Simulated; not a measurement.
# C₂H₉BFP: a spread of methods and bases, part 2 of 2

Gaussian basis; the settings change from run to run. Earlier steps stand in the parts before.

## 6. wB97X-V/x2c-TZVPPall

Options: a grid of angular degree 23.

File in.yaml:

```yaml
crystal:
  periodic: [false, false, false]
  atoms:
    - {symbol: C, position_ang: [-1.684296, 0.437857, 0.568309]}
    - {symbol: B, position_ang: [-0.268178, 0.943259, 0.135998]}
    - {symbol: C, position_ang: [0.956494, 1.104019, 1.096275]}
    - {symbol: F, position_ang: [-0.131483, 1.396961, -1.119993]}
    - {symbol: P, position_ang: [0.708179, -1.828571, -1.231263]}
    - {symbol: H, position_ang: [-2.209505, 1.265372, 1.063728]}
    - {symbol: H, position_ang: [-1.632792, -0.374393, 1.296063]}
    - {symbol: H, position_ang: [-2.300205, 0.127382, -0.277799]}
    - {symbol: H, position_ang: [0.825154, 2.030798, 1.670640]}
    - {symbol: H, position_ang: [1.905261, 1.188505, 0.563028]}
    - {symbol: H, position_ang: [1.022419, 0.295273, 1.826768]}
    - {symbol: H, position_ang: [1.050650, -3.205449, -1.206724]}
    - {symbol: H, position_ang: [1.856725, -1.456846, -1.974713]}
    - {symbol: H, position_ang: [-0.111325, -1.953464, -2.381412]}
basis:
  gaussian: {orbitals: x2c-TZVPPall, final_grid: {core_spheres: 8, valence_spheres: 7, degree: 23}}
hamiltonian: {xc: {name: wB97X-V}}
output: {forces: true}
```

On the command line:

```sh
dft run in.yaml --threads 4 --pin off --events-out ev --progress --plain --max-ram 10444MiB
```

What it wrote, cut to the lines that bear on the results:

```text
Functional definition: wB97X-V
  name "wB97X-V"
  cite "Mardirossian & Head-Gordon, Phys. Chem. Chem. Phys. 16, 9904 (2014) doi:10.1039/C3CP54374A"
  cite "Becke, J. Chem. Phys. 107, 8554 (1997) doi:10.1063/1.475007"
  cite "Vydrov & Van Voorhis, J. Chem. Phys. 133, 244103 (2010) doi:10.1063/1.3521275"
[...]
      + integral(e_c_pw_opposite_spin*poly(b97_u_opposite, cos0, cos1)) + vv10(b, c)
1511 factors; their error is unknown
385 factors; integrals over basis functions are off by at most 1.4e-5 eV
[...]
mean field -14929.91018661 eV, -548.6640795013 hartree, gradient 5.8e-5 eV, S^2 0.000000; 0 other end points of the search recorded, 0 dependent functions left out
[...]
reference -14929.91018479 eV, -548.6640794343 hartree; 25, 25 occupied and 267, 267 virtual orbitals, 1511 factors
Total energy: -14929.91018479 eV, -548.6640794343 hartree
Relativity: scalar
[...]
Atom 4 at     0.708179    -1.828571    -1.231263 Å, force     0.066332    -0.122340    -0.171843 eV/Å
Atom 5 at    -2.209505     1.265372     1.063728 Å, force    -0.000664     0.012514     0.001180 eV/Å
Atom 6 at    -1.632792    -0.374393     1.296063 Å, force     0.007914    -0.025434     0.012002 eV/Å
Atom 7 at    -2.300205     0.127382    -0.277799 Å, force    -0.009515    -0.012743    -0.022690 eV/Å
Atom 8 at     0.825154     2.030798     1.670640 Å, force    -0.005615     0.011273     0.000174 eV/Å
Atom 9 at     1.905261     1.188505     0.563028 Å, force     0.021734    -0.004798    -0.016445 eV/Å
Atom 10 at     1.022419     0.295273     1.826768 Å, force     0.000863    -0.027199     0.010598 eV/Å
Atom 11 at     1.050650    -3.205449    -1.206724 Å, force    -0.025231     0.077731     0.026648 eV/Å
Atom 12 at     1.856725    -1.456846    -1.974713 Å, force    -0.054407     0.002640     0.057139 eV/Å
Atom 13 at    -0.111325    -1.953464    -2.381412 Å, force     0.021447     0.021568     0.072873 eV/Å
Dipole moment:     0.029134    -0.207745     0.119939 e Å
```

It took 11 s on 4 threads of Arm Neoverse V1, shared host; peak memory 1.1 GiB.

Largest force 0.297 eV/Å, dipole 1.16 D.

## 7. wPBEh/6-31G

This run has charge +1, multiplicity 2.

Edit in.yaml of step 6 so:

```diff
@@ -18,4 +18,6 @@
 basis:
-  gaussian: {orbitals: x2c-TZVPPall, final_grid: {core_spheres: 8, valence_spheres: 7, degree: 23}}
-hamiltonian: {xc: {name: wB97X-V}}
+  gaussian: {orbitals: 6-31G}
+total_charge: 1
+magnetization: {spin_polarized: true, initial_magnetization: 1}
+hamiltonian: {xc: {name: wPBEh}}
 output: {forces: true}
```

Same command.

What it wrote, cut to the lines that bear on the results:

```text
Functional definition: wPBEh
  name "wPBEh"
  cite "Heyd, Scuseria & Ernzerhof, J. Chem. Phys. 118, 8207 (2003) doi:10.1063/1.1564060"
  cite "Krukau, Vydrov, Izmaylov & Scuseria, J. Chem. Phys. 125, 224106 (2006) doi:10.1063/1.2404663"
  cite "Heyd & Scuseria, J. Chem. Phys. 120, 7274 (2004) doi:10.1063/1.1668634"
  cite "Ernzerhof & Perdew, J. Chem. Phys. 109, 3313 (1998) doi:10.1063/1.476928"
  cite "Perdew, Burke & Ernzerhof, Phys. Rev. Lett. 77, 3865 (1996) doi:10.1103/PhysRevLett.77.3865"
  parent pbe
[...]
883 factors; integrals over basis functions are off by at most 2.4e-4 eV
139 factors; integrals over basis functions are off by at most 3.7e-7 eV
[...]
mean field -14882.76305848 eV, -546.9314545000 hartree, gradient 1.6e-5 eV, S^2 0.752695; 1 other end points of the search recorded, 0 dependent functions left out
[...]
Atom 4 at     0.708179    -1.828571    -1.231263 Å, force     0.557015    -0.803582    -1.342484 eV/Å
Atom 5 at    -2.209505     1.265372     1.063728 Å, force    -0.052775     0.059179     0.036365 eV/Å
Atom 6 at    -1.632792    -0.374393     1.296063 Å, force     0.110868    -0.027169     0.117375 eV/Å
Atom 7 at    -2.300205     0.127382    -0.277799 Å, force     0.113051     0.066088    -0.357492 eV/Å
Atom 8 at     0.825154     2.030798     1.670640 Å, force    -0.393851     0.167757    -0.105941 eV/Å
Atom 9 at     1.905261     1.188505     0.563028 Å, force    -0.036879    -0.025733    -0.218247 eV/Å
Atom 10 at     1.022419     0.295273     1.826768 Å, force    -0.042691    -0.037833     0.034606 eV/Å
Atom 11 at     1.050650    -3.205449    -1.206724 Å, force    -0.087585    -0.373675     0.878195 eV/Å
Atom 12 at     1.856725    -1.456846    -1.974713 Å, force     0.459427     0.732099     0.304736 eV/Å
Atom 13 at    -0.111325    -1.953464    -2.381412 Å, force    -0.827181     0.416848     0.055586 eV/Å
Dipole moment:     0.263835    -0.777574    -0.005046 e Å
```

It took 4.1 s on 4 threads of Arm Neoverse V1, shared host.

Largest force 1.661 eV/Å, ⟨S²⟩ 0.753.

## 8. wB97/def2-SVP

Edit in.yaml of step 7 so:

```diff
@@ -18,6 +18,4 @@
 basis:
-  gaussian: {orbitals: 6-31G}
-total_charge: 1
-magnetization: {spin_polarized: true, initial_magnetization: 1}
-hamiltonian: {xc: {name: wPBEh}}
+  gaussian: {orbitals: def2-SVP}
+hamiltonian: {xc: {name: wB97}}
 output: {forces: true}
```

Launched as before.

What it wrote, cut to the lines that bear on the results:

```text
Functional definition: wB97
  name "wB97"
  cite "Chai & Head-Gordon, J. Chem. Phys. 128, 084106 (2008) doi:10.1063/1.2834918"
  cite "Becke, J. Chem. Phys. 107, 8554 (1997) doi:10.1063/1.475007"
[...]
  # The coefficients of nought are those of the uniform gas.
[...]
      + integral(e_c_pw_opposite_spin*poly(b97_u_opposite, 1, cos1, cos2, cos3, cos4))
1347 factors; their error is unknown
429 factors; integrals over basis functions are off by at most 2.0e-5 eV
[...]
mean field -14896.29808038 eV, -547.4288573806 hartree, gradient 1.5e-5 eV, S^2 0.000000; 0 other end points of the search recorded, 0 dependent functions left out
[...]
reference -14896.29806962 eV, -547.4288569850 hartree; 25, 25 occupied and 94, 94 virtual orbitals, 1347 factors
Total energy: -14896.29806962 eV, -547.4288569850 hartree
[...]
Atom 4 at     0.708179    -1.828571    -1.231263 Å, force    -0.000093     0.015673    -0.017892 eV/Å
Atom 5 at    -2.209505     1.265372     1.063728 Å, force    -0.114057     0.227913     0.117838 eV/Å
Atom 6 at    -1.632792    -0.374393     1.296063 Å, force     0.031627    -0.266901     0.223777 eV/Å
Atom 7 at    -2.300205     0.127382    -0.277799 Å, force    -0.180165    -0.100939    -0.281349 eV/Å
Atom 8 at     0.825154     2.030798     1.670640 Å, force    -0.054282     0.242999     0.129847 eV/Å
Atom 9 at     1.905261     1.188505     0.563028 Å, force     0.294432     0.018915    -0.186480 eV/Å
Atom 10 at     1.022419     0.295273     1.826768 Å, force     0.015276    -0.271061     0.220533 eV/Å
Atom 11 at     1.050650    -3.205449    -1.206724 Å, force     0.002663    -0.052891     0.051204 eV/Å
Atom 12 at     1.856725    -1.456846    -1.974713 Å, force     0.055529     0.051802    -0.000123 eV/Å
Atom 13 at    -0.111325    -1.953464    -2.381412 Å, force    -0.068474     0.020430    -0.025507 eV/Å
Dipole moment:     0.044443    -0.230563     0.073660 e Å
```

Wall time 3.4 s (4 threads of Arm Neoverse V1, shared host).

Largest force 0.506 eV/Å, dipole 1.18 D.

## 9. wB97X/def2-TZVP

Options: multiplicity 3, relativity set to none.

Edit in.yaml of step 8 so:

```diff
@@ -18,4 +18,4 @@
 basis:
-  gaussian: {orbitals: def2-SVP}
-hamiltonian: {xc: {name: wB97}}
-output: {forces: true}
+  gaussian: {orbitals: def2-TZVP}
+magnetization: {spin_polarized: true, initial_magnetization: 2}
+hamiltonian: {xc: {name: wB97X}, pseudopotentials: {relativity: none}}
```

The command is unchanged.

What it wrote, cut to the lines that bear on the results:

```text
Functional definition: wB97X
  name "wB97X"
  cite "Chai & Head-Gordon, J. Chem. Phys. 128, 084106 (2008) doi:10.1063/1.2834918"
  cite "Becke, J. Chem. Phys. 107, 8554 (1997) doi:10.1063/1.475007"
[...]
  # The coefficients of nought are those of the uniform gas.
[...]
      + exact_x_lr(omega)
[...]
      + integral(e_c_pw_opposite_spin*poly(b97_u_opposite, 1, cos1, cos2, cos3, cos4))
1351 factors; their error is unknown
385 factors; integrals over basis functions are off by at most 1.3e-5 eV
[...]
mean field -14899.68540867 eV, -547.5533393993 hartree, gradient 9.0e-6 eV, S^2 2.005003; 4 other end points of the search recorded, 0 dependent functions left out
reference -14899.68537401 eV, -547.5533381253 hartree; 26, 24 occupied and 189, 191 virtual orbitals, 1351 factors
Total energy: -14899.68537401 eV, -547.5533381253 hartree
```

Run time: 63 s. Hardware: 4 threads of Arm Neoverse V1, shared host; peak memory 1.2 GiB.

⟨S²⟩ 2.005.

## 10. PBE-QIDH/aug-cc-pVDZ

Edit in.yaml of step 9 so:

```diff
@@ -18,4 +18,4 @@
 basis:
-  gaussian: {orbitals: def2-TZVP}
-magnetization: {spin_polarized: true, initial_magnetization: 2}
-hamiltonian: {xc: {name: wB97X}, pseudopotentials: {relativity: none}}
+  gaussian: {orbitals: aug-cc-pVDZ}
+hamiltonian: {xc: {name: PBE-QIDH}}
+output: {forces: true}
```

Launched as before.

What it wrote, cut to the lines that bear on the results:

```text
Functional definition: PBE-QIDH
  name "PBE-QIDH"
  cite "Brémond, Sancho-García, Pérez-Jiménez & Adamo, J. Chem. Phys. 141, 031101 (2014) doi:10.1063/1.4890314"
  cite "Perdew, Burke & Ernzerhof, Phys. Rev. Lett. 77, 3865 (1996) doi:10.1103/PhysRevLett.77.3865"
[...]
1946 factors; integrals over basis functions are off by at most 9.2e-4 eV
[...]
mean field -14883.26508460 eV, -546.9499036196 hartree, gradient 6.2e-6 eV, S^2 0.000000; 0 other end points of the search recorded, 0 dependent functions left out
9 core orbitals not correlated: weight in the atoms' cores, before any rotation towards them, 1.000 or more for the frozen orbitals, at most 0.000 for the correlated occupied ones
reference -14883.26511416 eV, -546.9499047060 hartree; 16, 16 occupied and 175, 175 virtual orbitals, 1946 factors
second order -22.67484737 eV of doubles, -0.00000000 eV of singles
[...]
Atom 4 at     0.708179    -1.828571    -1.231263 Å, force    -0.025132     0.039491     0.074145 eV/Å
Atom 5 at    -2.209505     1.265372     1.063728 Å, force    -0.035953     0.085088     0.039605 eV/Å
Atom 6 at    -1.632792    -0.374393     1.296063 Å, force     0.018277    -0.079474     0.071906 eV/Å
Atom 7 at    -2.300205     0.127382    -0.277799 Å, force    -0.053599    -0.030732    -0.089618 eV/Å
Atom 8 at     0.825154     2.030798     1.670640 Å, force    -0.024066     0.088084     0.042001 eV/Å
Atom 9 at     1.905261     1.188505     0.563028 Å, force     0.089988     0.005555    -0.060908 eV/Å
Atom 10 at     1.022419     0.295273     1.826768 Å, force    -0.004542    -0.085209     0.067312 eV/Å
Atom 11 at     1.050650    -3.205449    -1.206724 Å, force     0.018203    -0.105253     0.039942 eV/Å
Atom 12 at     1.856725    -1.456846    -1.974713 Å, force     0.098263     0.062171    -0.034929 eV/Å
Atom 13 at    -0.111325    -1.953464    -2.381412 Å, force    -0.094740     0.013384    -0.074651 eV/Å
Dipole moment:     0.030340    -0.212398     0.119919 e Å
```

It took 17 s on 4 threads of Arm Neoverse V1, shared host; peak memory 0.78 GiB.

Largest force 0.704 eV/Å, dipole 1.18 D.

## 11. The runs in one table

| level | charge | multiplicity | geometry | functions | energy (eV) | time |
| --- | --- | --- | --- | --- | --- | --- |
| r2SCAN50/cc-pVDZ | 0 | 3 | relaxed | 119 | -14893.933 | 54 s |
| wB97X/STO-3G | 1 | 2 | relaxed | 38 | -14716.839 | 3 s |
| r2SCANh/x2c-TZVPPall | -1 | 2 | shaken | 292 | -14926.853 | 2.7 min |
| PBEsol/def2-SVPD | 0 | 1 | relaxed | 179 | -14848.682 | 2.1 s |
| wB97X-V/x2c-TZVPPall | 0 | 1 | relaxed | 292 | -14929.910 | 11 s |
| wPBEh/6-31G | 1 | 2 | relaxed | 67 | -14882.763 | 4.1 s |
| wB97/def2-SVP | 0 | 1 | relaxed | 119 | -14896.298 | 3.4 s |
| wB97X/def2-TZVP | 0 | 3 | relaxed | 215 | -14899.685 | 63 s |
| PBE-QIDH/aug-cc-pVDZ | 0 | 1 | relaxed | 200 | -14890.823 | 17 s |

## 12. What came out

This closing draws on all 2 parts.

| quantity | value |
| --- | --- |
| runs | 9 |
| quickest | PBEsol/def2-SVPD, 2.1 s |
| slowest | r2SCANh/x2c-TZVPPall, 2.7 min |
| spread of total energies, same state and geometry | 81.2 eV |
| dipole, same state and geometry | 1.16 to 1.18 D |

What this shows: r2SCANh/x2c-TZVPPall took 77 times as long as PBEsol/def2-SVPD. The jobs differ in tasks and options as well as level. The totals spread over 81 eV; they can't be compared across methods or bases. Some of these runs are scalar-relativistic and others not, which shifts the totals of all-electron atoms past neon by eV; core potentials, where a basis has them, take the core out of the total altogether. At the PBE0-D4/def2-TZVP geometry and in the same state, runs without warnings or point charges leave forces up to 0.86 eV/Å (PBEsol/def2-SVPD). At that geometry and state the dipole changes by 2 % between the lowest and highest value.
